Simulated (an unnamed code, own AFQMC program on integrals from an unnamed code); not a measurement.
**Ge2 (singlet): AFQMC on the coupled-cluster ladder at distance Ge1–Ge2 = 3.875 Å, cc-pVDZ**

Aim: compute Ge2 (singlet) with auxiliary-field quantum Monte Carlo on the same integrals as coupled cluster, and set the energies side by side.

Method: cc-pVDZ, frozen cores; program: unnamed code, Gaussian basis, and an in-house AFQMC program on its integrals; all values are calculated.

The runs, in order: PBE (unrestricted); r2SCAN (unrestricted); PBE0 (unrestricted); B3LYP (unrestricted); wB97M-V (unrestricted); B2PLYP (unrestricted); CCSD(T) on RHF; CCSDT(Q) on RHF; Phaseless AFQMC, CISD trial on RHF; Phaseless AFQMC, single-determinant trial on RHF; Phaseless AFQMC, first-order trial on RHF; UHF; CCSD(T) on UHF; CCSDT(Q) on UHF; Phaseless AFQMC, CISD trial on UHF; Phaseless AFQMC, CISD trial on UHF.

16 further runs of the same task are left out: 16 that didn't finish.

## 1. The system

The geometry derives from a PBE0/def2-TZVP stationary point (not a proven minimum). One bond is set to the value named and the two fragments are kept rigid. No spin-orbit coupling is included. The filled d shell of Ge may be among the frozen orbitals whatever the setting's name suggests; the logs give the count.

2 atoms, charge 0, spin multiplicity 1.

Atoms are counted from 1 here; the program's logs count them from 0.

No contacts short enough for the rule that draws bonds.

## 2. PBE (unrestricted)

Input file in.yaml:

```yaml
crystal:
  periodic: [false, false, false]
  atoms:
    - {symbol: Ge, position_ang: [0.000000, 0.000000, 0.000000]}
    - {symbol: Ge, position_ang: [0.000000, 0.000000, 3.875000]}
basis:
  gaussian: {orbitals: cc-pVDZ}
magnetization: {spin_polarized: true, initial_magnetization: 0}
hamiltonian: {xc: {name: PBE}}
output: {orbitals: {seedname: orbitals}}
```

Command:

```
$ dft run in.yaml --threads 1 --pin off --events-out ev --progress --plain --max-ram 1382MiB
```

Standard output (excerpt; [...] marks lines left out):

```text
Functional definition: PBE
  name "PBE"
  cite "Perdew, Burke & Ernzerhof, Phys. Rev. Lett. 77, 3865 (1996) doi:10.1103/PhysRevLett.77.3865"
  parent pbe
[...]
658 factors; integrals over basis functions are off by at most 4.2e-4 eV
[...]
mean field -113013.43396735 eV, -4153.1670950433 hartree, gradient 2.6e-6 eV, S^2 1.731882; 32 other end points of the search recorded, 0 dependent functions left out
reference -113013.43399896 eV, -4153.1670962048 hartree; 32, 32 occupied and 22, 22 virtual orbitals, 658 factors
Total energy: -113013.43399896 eV, -4153.1670962048 hartree
```

Run time: 51 s. Hardware: 1 thread of Intel Xeon Platinum 8175M at 2.50GHz (Skylake/Cascade Lake), shared host.

From the report: ⟨S²⟩ of the determinant 1.732 (pure singlet: 0.00). The determinant is far from a pure spin state, so its energy mixes those of several spin states (harmless only where they are near-degenerate, as at dissociation).

## 3. r2SCAN (unrestricted)

in.yaml: that of step 2 with these lines changed.

```diff
@@ -8,3 +8,2 @@
 magnetization: {spin_polarized: true, initial_magnetization: 0}
-hamiltonian: {xc: {name: PBE}}
-output: {orbitals: {seedname: orbitals}}
+hamiltonian: {xc: {name: r2SCAN}}
```

Launched as before.

Standard output (excerpt; [...] marks lines left out):

```text
Functional definition: r2SCAN
  name "r2SCAN"
  cite "Furness, Kaplan, Ning, Perdew & Sun, J. Phys. Chem. Lett. 11, 8208 (2020) doi:10.1021/acs.jpclett.0c02405"
  cite "Furness, Kaplan, Ning, Perdew & Sun, J. Phys. Chem. Lett. 11, 9248 (2020) doi:10.1021/acs.jpclett.0c03077"
  parent r2scan
[...]
658 factors; integrals over basis functions are off by at most 4.2e-4 eV
[...]
mean field -113029.64505888 eV, -4153.7628416688 hartree, gradient 2.0e-6 eV, S^2 1.848445; 26 other end points of the search recorded, 0 dependent functions left out
reference -113029.64506950 eV, -4153.7628420588 hartree; 32, 32 occupied and 22, 22 virtual orbitals, 658 factors
Total energy: -113029.64506950 eV, -4153.7628420588 hartree
```

It took 85 s on 1 thread of Intel Xeon Platinum 8175M at 2.50GHz (Skylake/Cascade Lake), shared host.

From the report: ⟨S²⟩ of the determinant 1.848 (pure singlet: 0.00). The determinant is far from a pure spin state, so its energy mixes those of several spin states (harmless only where they are near-degenerate, as at dissociation).

## 4. PBE0 (unrestricted)

in.yaml: that of step 3 with these lines changed.

```diff
@@ -8,2 +8,3 @@
 magnetization: {spin_polarized: true, initial_magnetization: 0}
-hamiltonian: {xc: {name: r2SCAN}}
+hamiltonian: {xc: {name: PBE0}}
+output: {orbitals: {seedname: orbitals}}
```

Launched as before.

Standard output (excerpt; [...] marks lines left out):

```text
Functional definition: PBE0
  name "PBE0"
  cite "Adamo & Barone, J. Chem. Phys. 110, 6158 (1999) doi:10.1063/1.478522"
  cite "Perdew, Burke & Ernzerhof, Phys. Rev. Lett. 77, 3865 (1996) doi:10.1103/PhysRevLett.77.3865"
  parent pbe
[...]
658 factors; integrals over basis functions are off by at most 4.2e-4 eV
[...]
mean field -113016.17904066 eV, -4153.2679746269 hartree, gradient 2.3e-6 eV, S^2 1.640588; 34 other end points of the search recorded, 0 dependent functions left out
reference -113016.17906510 eV, -4153.2679755248 hartree; 32, 32 occupied and 22, 22 virtual orbitals, 658 factors
Total energy: -113016.17906510 eV, -4153.2679755248 hartree
```

Run time: 87 s. Hardware: 1 thread of Intel Xeon Platinum 8175M at 2.50GHz (Skylake/Cascade Lake), shared host.

From the report: ⟨S²⟩ of the determinant 1.641 (pure singlet: 0.00). The determinant is far from a pure spin state, so its energy mixes those of several spin states (harmless only where they are near-degenerate, as at dissociation).

## 5. B3LYP (unrestricted)

in.yaml: that of step 4 with these lines changed.

```diff
@@ -8,3 +8,2 @@
 magnetization: {spin_polarized: true, initial_magnetization: 0}
-hamiltonian: {xc: {name: PBE0}}
-output: {orbitals: {seedname: orbitals}}
+hamiltonian: {xc: {name: B3LYP}}
```

Same command.

Standard output (excerpt; [...] marks lines left out):

```text
Functional definition: B3LYP
  name "B3LYP"
  cite "Stephens, Devlin, Chabalowski & Frisch, J. Phys. Chem. 98, 11623 (1994) doi:10.1021/j100096a001"
  cite "Becke, Phys. Rev. A 38, 3098 (1988) doi:10.1103/PhysRevA.38.3098"
  cite "Lee, Yang & Parr, Phys. Rev. B 37, 785 (1988) doi:10.1103/PhysRevB.37.785"
  cite "Vosko, Wilk & Nusair, Can. J. Phys. 58, 1200 (1980) doi:10.1139/p80-159"
[...]
658 factors; integrals over basis functions are off by at most 4.2e-4 eV
[...]
mean field -113033.09148735 eV, -4153.8894955790 hartree, gradient 2.9e-6 eV, S^2 1.740499; 30 other end points of the search recorded, 0 dependent functions left out
reference -113033.09169119 eV, -4153.8895030698 hartree; 32, 32 occupied and 22, 22 virtual orbitals, 658 factors
Total energy: -113033.09169119 eV, -4153.8895030698 hartree
```

It took 66 s on 1 thread of Intel Xeon Platinum 8175M at 2.50GHz (Skylake/Cascade Lake), shared host; peak memory 0.25 GiB.

From the report: ⟨S²⟩ of the determinant 1.740 (pure singlet: 0.00). The determinant is far from a pure spin state, so its energy mixes those of several spin states (harmless only where they are near-degenerate, as at dissociation).

## 6. wB97M-V (unrestricted)

in.yaml: that of step 5 with these lines changed.

```diff
@@ -8,2 +8,3 @@
 magnetization: {spin_polarized: true, initial_magnetization: 0}
-hamiltonian: {xc: {name: B3LYP}}
+hamiltonian: {xc: {name: wB97M-V}}
+output: {orbitals: {seedname: orbitals}}
```

Launched as before.

Standard output (excerpt; [...] marks lines left out):

```text
Functional definition: wB97M-V
  name "wB97M-V"
  cite "Mardirossian & Head-Gordon, J. Chem. Phys. 144, 214110 (2016) doi:10.1063/1.4952647"
  cite "Becke, J. Chem. Phys. 107, 8554 (1997) doi:10.1063/1.475007"
  cite "Vydrov & Van Voorhis, J. Chem. Phys. 133, 244103 (2010) doi:10.1063/1.3521275"
  # Of w^i u^j: cxij and so on, Table III.
[...]
  gx(w, u) = 1 - cx + cx01*u + cx10*w
  gss(w, u) = css00 + css04*u^4 + css10*w + css20*w^2 + css43*w^4*u^3
  gos(w, u) = cos00 + cos10*w + (cos20 + cos21*u)*w^2 + (cos60 + cos61*u)*w^6
[...]
      + integral(e_c_pw_mod_opposite_spin*gos(b97_w_opposite, b97_u_opposite)) + vv10(b, c)
658 factors; integrals over basis functions are off by at most 4.2e-4 eV
163 factors; integrals over basis functions are off by at most 3.6e-6 eV
[...]
mean field -113024.38983784 eV, -4153.5697158577 hartree, gradient 1.7e-6 eV, S^2 1.758979; 11 other end points of the search recorded, 0 dependent functions left out
reference -113024.38986909 eV, -4153.5697170060 hartree; 32, 32 occupied and 22, 22 virtual orbitals, 658 factors
Total energy: -113024.38986909 eV, -4153.5697170060 hartree
```

Run time: 71 s. Hardware: 1 thread of Intel Xeon Platinum 8175M at 2.50GHz (Skylake/Cascade Lake), shared host; peak memory 0.3 GiB.

From the report: ⟨S²⟩ of the determinant 1.759 (pure singlet: 0.00). The determinant is far from a pure spin state, so its energy mixes those of several spin states (harmless only where they are near-degenerate, as at dissociation).

## 7. B2PLYP (unrestricted)

in.yaml: that of step 6 with these lines changed.

```diff
@@ -8,3 +8,3 @@
 magnetization: {spin_polarized: true, initial_magnetization: 0}
-hamiltonian: {xc: {name: wB97M-V}}
-output: {orbitals: {seedname: orbitals}}
+hamiltonian: {xc: {name: B2PLYP}}
+correlation: {electrons: outside_noble_gas}
```

The command is unchanged.

Standard output (excerpt; [...] marks lines left out):

```text
Functional definition: B2PLYP
  name "B2PLYP"
  cite "Grimme, J. Chem. Phys. 124, 034108 (2006) doi:10.1063/1.2148954"
  cite "Becke, Phys. Rev. A 38, 3098 (1988) doi:10.1103/PhysRevA.38.3098"
  cite "Lee, Yang & Parr, Phys. Rev. B 37, 785 (1988) doi:10.1103/PhysRevB.37.785"
[...]
658 factors; integrals over basis functions are off by at most 4.2e-4 eV
[...]
mean field -113007.09140326 eV, -4152.9340101122 hartree, gradient 9.1e-8 eV, S^2 1.887482; 19 other end points of the search recorded, 0 dependent functions left out
28 core orbitals not correlated: weight in the atoms' cores, before any rotation towards them, 1.000 or more for the frozen orbitals, at most 0.000 for the correlated occupied ones
reference -113007.09153185 eV, -4152.9340148378 hartree; 4, 4 occupied and 22, 22 virtual orbitals, 658 factors
second order -2.95394063 eV of doubles, -0.00000000 eV of singles
Total energy: -113007.88909582 eV, -4152.9633247731 hartree
```

Wall time 58 s (1 thread of Intel Xeon Platinum 8175M at 2.50GHz (Skylake/Cascade Lake), shared host).

From the report: ⟨S²⟩ of the determinant 1.887 (pure singlet: 0.00). The determinant is far from a pure spin state, so its energy mixes those of several spin states (harmless only where they are near-degenerate, as at dissociation).

## 8. CCSD(T) on RHF

Input file in.yaml:

```yaml
crystal:
  periodic: [false, false, false]
  atoms:
    - {symbol: Ge, position_ang: [0.000000, 0.000000, 0.000000]}
    - {symbol: Ge, position_ang: [0.000000, 0.000000, 3.875000]}
basis:
  gaussian: {orbitals: cc-pVDZ}
magnetization: {spin_polarized: false}
correlation: {method: ccsd_t, electrons: outside_noble_gas, hamiltonian_folder: ham}
```

Same command.

Standard output (excerpt; [...] marks lines left out):

```text
Functional definition: HF
  name "HF"
  cite "Fock, Z. Phys. 61, 126 (1930) doi:10.1007/BF01340294"
  parent pbe
[...]
658 factors; integrals over basis functions are off by at most 4.2e-4 eV
[...]
mean field -112940.19863569 eV, -4150.4757462453 hartree, gradient 4.5e-6 eV, S^2 0.000000; 22 other end points of the search recorded, 0 dependent functions left out; unrestricted orbitals would lower it
[...]
determinant -112940.19863569 eV, -4150.4757462453 hartree, with singles and doubles -112944.11746449 eV, -4150.6197605477 hartree
determinant -112939.77904063 eV, -4150.4603264113 hartree, with singles and doubles -112943.99781973 eV, -4150.6153636837 hartree
determinant -112939.56353436 eV, -4150.4524067019 hartree, with singles and doubles -112943.88451130 eV, -4150.6111996758 hartree
determinant -112939.33393322 eV, -4150.4439690157 hartree, with singles and doubles -112945.49907641 eV, -4150.6705338492 hartree
[...]
determinant -112938.17327603 eV, -4150.4013156508 hartree, with singles and doubles -112944.41361660 eV, -4150.6306439369 hartree
determinant -112937.79267371 eV, -4150.3873287736 hartree, with singles and doubles -112944.21162599 eV, -4150.6232209189 hartree
unrestricted determinant -112943.19827956 eV, -4150.5859811246 hartree, S^2 1.9832
28 core orbitals not correlated: weight in the atoms' cores, before any rotation towards them, 1.000 or more for the frozen orbitals, at most 0.000 for the correlated occupied ones
reference -112939.33393322 eV, -4150.4439690157 hartree; 4, 4 occupied and 22, 22 virtual orbitals, 658 factors
second order -5.80831410 eV of doubles, -0.00000000 eV of singles
cycle   1  -5.02754923 eV  change    -1.0e0 eV  update   1.3e-1
[...]
cycle  19  -6.27485898 eV  change    3.0e-6 eV  update   2.5e-6
perturbative correction -0.82249316 eV, -0.0302260661 hartree
WARN: the results are in doubt because among natural orbitals full CI differs from the method by +0.100 eV
Total energy: -112946.43128536 eV, -4150.7047918960 hartree
In doubt: among natural orbitals full CI differs from the method by +0.100 eV
```

Run time: 60 s. Hardware: 1 thread of Intel Xeon Platinum 8175M at 2.50GHz (Skylake/Cascade Lake), shared host.

From the report: correlation -7.0974 eV; T1 0.034; largest double amplitude 0.56. Mind the lines of doubt at the end of the log.

This run also writes the integrals to the folder ham.

## 9. CCSDT(Q) on RHF

in.yaml: that of step 8 with these lines changed.

```diff
@@ -8,2 +8,2 @@
 magnetization: {spin_polarized: false}
-correlation: {method: ccsd_t, electrons: outside_noble_gas, hamiltonian_folder: ham}
+correlation: {method: ccsdt_q, electrons: outside_noble_gas}
```

The command is unchanged.

Standard output (excerpt; [...] marks lines left out):

```text
Functional definition: HF
  name "HF"
  cite "Fock, Z. Phys. 61, 126 (1930) doi:10.1007/BF01340294"
  parent pbe
[...]
1030 factors; integrals over basis functions are off by at most 1.1e-7 eV
[...]
mean field -112940.19866196 eV, -4150.4757472109 hartree, gradient 2.0e-6 eV, S^2 0.000000; 23 other end points of the search recorded, 0 dependent functions left out; unrestricted orbitals would lower it
[...]
determinant -112940.19866196 eV, -4150.4757472109 hartree, with singles and doubles -112944.11753291 eV, -4150.6197630620 hartree
determinant -112940.17495643 eV, -4150.4748760488 hartree, with singles and doubles -112944.16644581 eV, -4150.6215605778 hartree
determinant -112939.77910191 eV, -4150.4603286636 hartree, with singles and doubles -112943.99788141 eV, -4150.6153659504 hartree
determinant -112939.56359972 eV, -4150.4524091040 hartree, with singles and doubles -112943.88467007 eV, -4150.6112055103 hartree
[...]
determinant -112939.33392781 eV, -4150.4439688171 hartree, with singles and doubles -112945.60877335 eV, -4150.6745651372 hartree
determinant -112939.33392781 eV, -4150.4439688171 hartree, with singles and doubles -112945.60876933 eV, -4150.6745649895 hartree
[...]
unrestricted determinant -112943.19828744 eV, -4150.5859814139 hartree, S^2 1.9832
28 core orbitals not correlated: weight in the atoms' cores, before any rotation towards them, 1.000 or more for the frozen orbitals, at most 0.000 for the correlated occupied ones
reference -112939.33392781 eV, -4150.4439688171 hartree; 4, 4 occupied and 22, 22 virtual orbitals, 1030 factors
second order -5.80835480 eV of doubles, -0.00000000 eV of singles
cycle   1  -5.02754812 eV  change    -1.0e0 eV  update   1.5e-1
[...]
cycle  38  -7.23112953 eV  change    1.9e-7 eV  update   3.8e-7
perturbative correction 0.04080743 eV, 0.0014996453 hartree
WARN: these amplitudes may be one of several solutions (largest doubles amplitude 0.75, level shift 4.04 eV)
Total energy: -112946.52424991 eV, -4150.7082082804 hartree
```

Run time: 76 s. Hardware: 1 thread of Intel Xeon Platinum 8175M at 2.50GHz (Skylake/Cascade Lake), shared host; peak memory 0.26 GiB.

From the report: correlation -7.1903 eV; T1 0.039; largest double amplitude 0.75. The report flags that the cluster equations may have other roots.

## 10. Phaseless AFQMC, CISD trial on RHF

It reads the integrals that the CCSD(T) run on this determinant wrote.

Command:

```
$ afqmc ham --method phaseless --trial cisd --walkers 70 --populations 1 --least-time 40 --time-step 0.005 --steps-per-block 50 --equilibration-blocks 40 --max-blocks 300 --target-error 0.00068 --factor-cut 1e-05 --seed 9161 --release-times 0.24,0.51,0.99,1.62,2.4 --release-step 0.03 --release-every 4 --taylor-order 6
```

Standard output:

```text
orbitals 26  electrons 4 4  factors 161 of 658
reference energy -4150.44396902 Eh
CCSD correlation -0.23059270 Eh in 16 cycles, weight of the determinant in the CISD state 0.5997
energy of the start -4150.674562 Eh
 block  time / (1/Eh)  mean weight  energy / Eh
     1     0.250  0.9992  -4150.669144
     2     0.500  1.0000  -4150.667041
     3     0.750  0.9997  -4150.668183
     4     1.000  1.0006  -4150.668592
     5     1.250  1.0000  -4150.670262
     6     1.500  0.9996  -4150.674383
     7     1.750  1.0001  -4150.674864
     8     2.000  0.9990  -4150.677817
     9     2.250  0.9999  -4150.673379
    10     2.500  1.0010  -4150.677918
    17     4.250  0.9995  -4150.686433
    25     6.250  1.0002  -4150.691944
    33     8.250  1.0004  -4150.694060
    41    10.250  0.9987  -4150.730663
    49    12.250  1.0006  -4150.697179
    57    14.250  1.0000  -4150.703202
    65    16.250  0.9853  -4150.699331
    73    18.250  1.0011  -4150.683465
    81    20.250  1.0010  -4150.679905
    89    22.250  0.9998  -4150.687612
    97    24.250  1.0005  -4150.676912
   105    26.250  0.9990  -4150.706373
   113    28.250  1.0011  -4150.679217
   121    30.250  0.9988  -4150.681122
   129    32.250  1.0013  -4150.683737
   137    34.250  0.9968  -4150.677142
   145    36.250  1.0004  -4150.677065
   153    38.250  1.0006  -4150.681146
   161    40.250  1.0027  -4150.691119
   169    42.250  1.0016  -4150.666992
   177    44.250  0.9999  -4150.664535
   185    46.250  1.0009  -4150.678314
   193    48.250  1.0012  -4150.677620
   201    50.250  1.0004  -4150.710988
   209    52.250  0.9993  -4150.668570
   217    54.250  1.0016  -4150.668235
   225    56.250  0.9997  -4150.680240
   233    58.250  1.0005  -4150.678943
   241    60.250  1.0026  -4150.670826
   249    62.250  1.0004  -4150.695569
   257    64.250  0.9989  -4150.684425
   265    66.250  0.9979  -4150.667965
   273    68.250  0.9999  -4150.668514
   281    70.250  0.9999  -4150.687310
   289    72.250  1.0010  -4150.689449
   297    74.250  1.0003  -4150.689227
   305    76.250  1.0013  -4150.704315
   313    78.250  0.9995  -4150.693970
   321    80.250  0.9997  -4150.698161
   329    82.250  1.0022  -4150.699603
   337    84.250  0.9976  -4150.685402
blocks merged  error / Eh  count
     1  0.000727  300
     2  0.000950  150
     4  0.001194  75
     8  0.001440  37
    16  0.001783  18
    32  0.002116  9
released: time / (1/Eh)  energy / Eh  error  mean overlap
  0.24  -4150.687979  0.001523  1.0045
  0.51  -4150.689120  0.001943  1.0109
  0.99  -4150.694010  0.002036  1.0097
  1.62  -4150.696076  0.002853  1.0118
  2.40  -4150.696255  0.002691  1.0337
energy -4150.686810 +/- 0.001783 Eh
```

Energy -112945.9420 ± 0.0485 eV. Caveats: constraint bias not in the error; error above the target; large difference.

## 11. Phaseless AFQMC, single-determinant trial on RHF

It reads the integrals that the CCSD(T) run on this determinant wrote.

Command:

```
$ afqmc ham --method phaseless --trial hf --walkers 140 --populations 1 --least-time 40 --time-step 0.005 --steps-per-block 20 --equilibration-blocks 160 --max-blocks 600 --target-error 0.00204 --factor-cut 1e-05 --seed 6202 --taylor-order 6
```

Standard output:

```text
orbitals 26  electrons 4 4  factors 161 of 658
reference energy -4150.44396902 Eh
CCSD correlation -0.23059270 Eh in 16 cycles, weight of the determinant in the CISD state 0.5997
energy of the start -4150.443969 Eh
 block  time / (1/Eh)  mean weight  energy / Eh
     1     0.100  1.0002  -4150.462114
     2     0.200  0.9998  -4150.481721
     3     0.300  1.0010  -4150.496811
     4     0.400  1.0010  -4150.512590
     5     0.500  1.0004  -4150.525831
     6     0.600  1.0004  -4150.537416
     7     0.700  1.0006  -4150.544596
     8     0.800  0.9990  -4150.550442
     9     0.900  1.0007  -4150.561480
    10     1.000  1.0006  -4150.566100
    20     2.000  0.9989  -4150.597000
    39     3.900  0.9999  -4150.667131
    58     5.800  1.0005  -4150.663777
    77     7.700  0.9992  -4150.662069
    96     9.600  1.0003  -4150.642079
   115    11.500  1.0005  -4150.659152
   134    13.400  1.0007  -4150.663732
   153    15.300  1.0017  -4150.680034
   172    17.200  0.9992  -4150.763707
   191    19.100  1.0002  -4150.680946
   210    21.000  0.9997  -4150.659956
   229    22.900  1.0010  -4150.638486
   248    24.800  1.0005  -4150.653676
   267    26.700  0.9996  -4150.658452
   286    28.600  0.9997  -4150.648236
   305    30.500  1.0004  -4150.629241
   324    32.400  1.0016  -4150.637336
   343    34.300  1.0003  -4150.661727
   362    36.200  1.0005  -4150.655930
   381    38.100  1.0011  -4150.634227
   400    40.000  1.0004  -4150.640728
   419    41.900  0.9987  -4150.611581
   438    43.800  1.0001  -4150.706064
   457    45.700  1.0000  -4150.639562
   476    47.600  1.0001  -4150.653266
   495    49.500  0.9992  -4150.666909
   514    51.400  0.9995  -4150.666601
   533    53.300  0.9991  -4150.637800
   552    55.200  1.0004  -4150.627681
   571    57.100  0.9993  -4150.642550
   590    59.000  1.0004  -4150.633674
   609    60.900  0.9999  -4150.629752
   628    62.800  1.0016  -4150.653960
   647    64.700  0.9997  -4150.662101
   666    66.600  1.0010  -4150.602584
   685    68.500  1.0015  -4150.658460
   704    70.400  0.9999  -4150.655272
   723    72.300  0.9999  -4150.631056
   742    74.200  0.9995  -4150.652682
blocks merged  error / Eh  count
     1  0.001552  600
     2  0.002099  300
     4  0.002822  150
     8  0.003680  75
    16  0.004470  37
    32  0.004388  18
    64  0.004187  9
energy -4150.654999 +/- 0.004470 Eh
```

Energy -112945.0764 ± 0.1216 eV. Caveats: constraint bias not in the error; error above the target; large difference.

(Part 1 of 2 ends here.)
